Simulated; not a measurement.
Nudged elastic band run: Mg12BO12F3

Input file:

```yaml
crystal:
  lattice:
    - [5.947051, 0.0, 0.0]
    - [2.973525, 5.150297, 0.0]
    - [0.0, 0.0, 18.069683]
  atoms:
    - { symbol: Mg, position: [0.0, 0.0, 0.0553413] }
    - { symbol: O, position: [0.3333333, 0.8333333, 0.1225222] }
    - { symbol: Mg, position: [0.0, 0.5, 0.0553413] }
    - { symbol: O, position: [0.3333333, 0.3333333, 0.1225222] }
    - { symbol: Mg, position: [0.5, 0.0, 0.0553413] }
    - { symbol: O, position: [0.8333333, 0.8333333, 0.1225222] }
    - { symbol: Mg, position: [0.5, 0.5, 0.0553413] }
    - { symbol: O, position: [0.8333333, 0.3333333, 0.1225222] }
    - { symbol: Mg, position: [0.66670482, 0.66656155, 0.19974814] }
    - { symbol: O, position: [-0.00043063, 0.50019053, 0.25809224] }
    - { symbol: Mg, position: [0.66700148, 0.16654238, 0.19997525] }
    - { symbol: O, position: [2.464e-05, -6.652e-05, 0.25811683] }
    - { symbol: Mg, position: [0.16646063, 0.66698329, 0.1999403] }
    - { symbol: O, position: [0.50012853, 0.50026671, 0.25809026] }
    - { symbol: Mg, position: [0.16649458, 0.16648635, 0.19997496] }
    - { symbol: O, position: [0.5002831, -0.00051781, 0.25803776] }
    - { symbol: Mg, position: [0.33326654, 0.33343525, 0.33747535] }
    - { symbol: O, position: [0.66423866, 0.1677665, 0.39088094] }
    - { symbol: Mg, position: [0.3352495, 0.83218417, 0.3394279] }
    - { symbol: O, position: [0.66645268, 0.66695173, 0.39480601] }
    - { symbol: Mg, position: [0.8325862, 0.33511737, 0.3397575] }
    - { symbol: O, position: [0.16836831, 0.16734696, 0.3908786] }
    - { symbol: Mg, position: [0.83213899, 0.83251228, 0.33944416] }
    - { symbol: O, position: [0.16748534, 0.66454971, 0.39086051] }
    - { symbol: B, position: [0.66595789, 0.66670847, 0.54540045] }
    - { symbol: F, position: [0.40936817, 0.78115537, 0.54847493] }
    - { symbol: F, position: [0.80820795, 0.41007392, 0.5482422] }
    - { symbol: F, position: [0.7802789, 0.80895482, 0.54871455] }
basis:
  ecutwfc: 420.0
kpoints:
  mp_grid: { grid: [2, 2, 1] }
hamiltonian:
  xc: pbe
  pseudopotentials: { kind: paw, paw: { folder: soft_1 } }
scf:
  occupations: { method: fermi_dirac, width: 0.05 }
  lower_state_search: "off"
neb:
  images: 7
  f_tol: 0.05
  initial_path: idpp
  max_iterations: 26
  optimiser: lbfgs
  constraints: [{ sites: [0, 1, 2, 3, 4, 5, 6, 7] }]
  final_atoms:
    - { symbol: Mg, position: [0.0, 0.0, 0.05534131] }
    - { symbol: O, position: [0.33333338, 0.83333335, 0.12252216] }
    - { symbol: Mg, position: [3.0e-08, 0.50000001, 0.05534131] }
    - { symbol: O, position: [0.33333335, 0.33333334, 0.12252216] }
    - { symbol: Mg, position: [0.49999999, 0.0, 0.05534131] }
    - { symbol: O, position: [0.83333337, 0.83333335, 0.12252216] }
    - { symbol: Mg, position: [0.50000002, 0.50000001, 0.05534131] }
    - { symbol: O, position: [0.83333334, 0.33333334, 0.12252216] }
    - { symbol: Mg, position: [0.6673728, 0.66523935, 0.19752552] }
    - { symbol: O, position: [-0.00262741, 0.50450915, 0.25934226] }
    - { symbol: Mg, position: [0.66714346, 0.1678453, 0.19934544] }
    - { symbol: O, position: [0.00187676, -0.00375729, 0.25726431] }
    - { symbol: Mg, position: [0.16675087, 0.66649703, 0.19813515] }
    - { symbol: O, position: [0.49803996, 0.50457479, 0.25933675] }
    - { symbol: Mg, position: [0.16501945, 0.16782076, 0.19934047] }
    - { symbol: O, position: [0.50213063, -0.00426653, 0.25713636] }
    - { symbol: Mg, position: [0.33794427, 0.324034, 0.33661115] }
    - { symbol: O, position: [0.66848239, 0.16003738, 0.38624086] }
    - { symbol: Mg, position: [0.3389471, 0.8362946, 0.33506321] }
    - { symbol: O, position: [0.66623122, 0.66764546, 0.39693015] }
    - { symbol: Mg, position: [0.8336527, 0.33285755, 0.34102925] }
    - { symbol: O, position: [0.17152916, 0.16001411, 0.38631488] }
    - { symbol: Mg, position: [0.82482232, 0.83627688, 0.33504521] }
    - { symbol: O, position: [0.16685028, 0.66632456, 0.3860974] }
    - { symbol: B, position: [0.66469775, 0.67068227, 0.47313117] }
    - { symbol: F, position: [1.16433563, 0.67086933, 0.46538684] }
    - { symbol: F, position: [0.77395532, 0.45022548, 0.51155387] }
    - { symbol: F, position: [0.55573002, 0.89103756, 0.5112936] }
  order_check: true
```

Run as:

```bash
$ dft run input.yaml --threads 2 --pin off --max-ram 5120MiB --backend cpu --events-out ev --progress --plain --runs-dir out
```

Output, in part (warnings, iteration lines):

```
NEB end point (image 0): max|allowed force component| = 1.750e-2 eV/Å (the criterion of neb.relax_end_points is 1.000e-2)
NEB end point (image 8): max|allowed force component| = 1.798e-2 eV/Å (the criterion of neb.relax_end_points is 1.000e-2)
NEB iter   1: max|band force component| = 4.023e0 eV/Å  barrier→ = 3.7954 eV  barrier← = 5.6746 eV  Δτ_max = 0.0666 Å  (268 SCF iters)
NEB iter   2: max|band force component| = 4.321e0 eV/Å  barrier→ = 3.5119 eV  barrier← = 5.3910 eV  Δτ_max = 0.0639 Å  (118 SCF iters)
NEB iter   3: max|band force component| = 4.166e0 eV/Å  barrier→ = 3.3441 eV  barrier← = 5.2233 eV  Δτ_max = 0.2000 Å  (116 SCF iters)
NEB iter   4: max|band force component| = 5.133e0 eV/Å  barrier→ = 3.0294 eV  barrier← = 4.9086 eV  Δτ_max = 0.0906 Å  (132 SCF iters)
NEB iter   5: max|band force component| = 2.932e0 eV/Å  barrier→ = 2.9831 eV  barrier← = 4.8622 eV  Δτ_max = 0.0543 Å  (109 SCF iters)
NEB iter   6: max|band force component| = 2.793e0 eV/Å  barrier→ = 2.9299 eV  barrier← = 4.8090 eV  Δτ_max = 0.1521 Å  (107 SCF iters)
NEB iter   7: max|band force component| = 4.462e0 eV/Å  barrier→ = 2.6428 eV  barrier← = 4.5219 eV  Δτ_max = 0.0670 Å  (139 SCF iters)
NEB iter   8: max|band force component| = 2.154e0 eV/Å  barrier→ = 2.5339 eV  barrier← = 4.4131 eV  Δτ_max = 0.0435 Å  (107 SCF iters)
NEB iter   9: max|band force component| = 2.525e0 eV/Å  barrier→ = 2.3322 eV  barrier← = 4.2114 eV  Δτ_max = 0.0370 Å  (105 SCF iters)
NEB iter  10: max|band force component| = 2.586e0 eV/Å  barrier→ = 2.1507 eV  barrier← = 4.0298 eV  Δτ_max = 0.0380 Å  (98 SCF iters)
NEB iter  11: max|band force component| = 2.554e0 eV/Å  barrier→ = 1.9635 eV  barrier← = 3.8426 eV  Δτ_max = 0.2000 Å  (89 SCF iters)
NEB iter  12: max|band force component| = 4.759e0 eV/Å  barrier→ = 1.5806 eV  barrier← = 3.4597 eV  Δτ_max = 0.0689 Å  (118 SCF iters)
NEB iter  13: max|band force component| = 1.236e0 eV/Å  barrier→ = 1.3499 eV  barrier← = 3.2290 eV  Δτ_max = 0.0132 Å  (94 SCF iters)
NEB iter  14: max|band force component| = 1.211e0 eV/Å  barrier→ = 1.3157 eV  barrier← = 3.1948 eV  Δτ_max = 0.2000 Å  (84 SCF iters)
NEB iter  15: max|band force component| = 1.589e0 eV/Å  barrier→ = 1.2396 eV  barrier← = 3.1188 eV  Δτ_max = 0.0230 Å  (134 SCF iters)
NEB iter  16: max|band force component| = 9.496e-1 eV/Å  barrier→ = 1.1630 eV  barrier← = 3.0421 eV  Δτ_max = 0.0284 Å  (84 SCF iters)
NEB iter  17: max|band force component| = 1.092e0 eV/Å  barrier→ = 1.0997 eV  barrier← = 2.9789 eV  Δτ_max = 0.0168 Å  (91 SCF iters)
NEB iter  18: max|band force component| = 8.154e-1 eV/Å  barrier→ = 1.0875 eV  barrier← = 2.9666 eV  Δτ_max = 0.0091 Å  (80 SCF iters)
NEB iter  19: max|band force component| = 7.990e-1 eV/Å  barrier→ = 1.0787 eV  barrier← = 2.9579 eV  Δτ_max = 0.0901 Å  (78 SCF iters)
NEB iter  20: max|band force component| = 1.322e0 eV/Å  barrier→ = 1.0762 eV  barrier← = 2.9553 eV  Δτ_max = 0.0200 Å  (117 SCF iters)
NEB iter  21: max|band force component| = 9.751e-1 eV/Å  barrier→ = 1.0615 eV  barrier← = 2.9407 eV  Δτ_max = 0.0050 Å  (76 SCF iters)
NEB iter  22: max|band force component| = 4.314e-1 eV/Å  barrier→ = 1.0558 eV  barrier← = 2.9350 eV  CI = image 4  Δτ_max = 0.0068 Å  (67 SCF iters)
NEB iter  23: max|band force component| = 3.229e-1 eV/Å  barrier→ = 1.0501 eV  barrier← = 2.9293 eV  CI = image 4  Δτ_max = 0.0142 Å  (73 SCF iters)
NEB iter  24: max|band force component| = 5.362e0 eV/Å  barrier→ = 1.0446 eV  barrier← = 2.9238 eV  CI = image 3  Δτ_max = 0.0799 Å  (90 SCF iters)
NEB iter  25: max|band force component| = 5.291e0 eV/Å  barrier→ = 1.6987 eV  barrier← = 3.5778 eV  CI = image 3  Δτ_max = 0.2000 Å  (76 SCF iters)
NEB iter  26: max|band force component| = 6.433e0 eV/Å  barrier→ = 3.3049 eV  barrier← = 5.1840 eV  CI = image 3  Δτ_max = 0.1011 Å  (98 SCF iters)
Error: NEB band did not converge after 26 iterations: max|band force component| = 6.43e0 eV/Å (threshold 5.0e-2); raise `neb.max_iterations` in a new run, which can start from the last band evaluated (`neb.initial_path`, with `crystal.atoms` and `neb.final_atoms` set to its first and last images), …
```

The run ended unconverged. The band didn't meet its force threshold, so its energies are provisional: the largest band force was still 6.43 eV/Å, and over the last iterations the top moved between 1.04 and 3.30 eV. Limits of this set-up: coarse k mesh, thin slab, slab without dipole correction, no dispersion correction for a molecule that may bind weakly.

Final band (atoms are numbered from 1 in the order of the input):

| image | path coordinate (Å) | energy (eV) | B25–F26 (Å) | O20–B25 (Å) |
| --- | --- | --- | --- | --- |
| 0 | 0.00 | 0.00 | 1.33 | 2.72 |
| 1 | 1.05 | 0.05 | 1.33 | 2.75 |
| 2 | 2.12 | 0.24 | 1.33 | 2.90 |
| 3 | 3.34 | 3.30 | 1.91 | 2.21 |
| 4 | 4.17 | 1.04 | 3.00 | 1.40 |
| 5 | 5.29 | 1.04 | 2.86 | 1.39 |
| 6 | 6.39 | 0.93 | 2.57 | 1.40 |
| 7 | 7.44 | -0.60 | 2.49 | 1.39 |
| 8 | 8.46 | -1.88 | 2.98 | 1.38 |

Time of the run: 41 min on 2 threads of Intel(R) Xeon(R) Platinum 8259CL CPU @ 2.50GHz (Skylake/Cascade Lake), with other jobs on the host, peak memory 2 GiB.
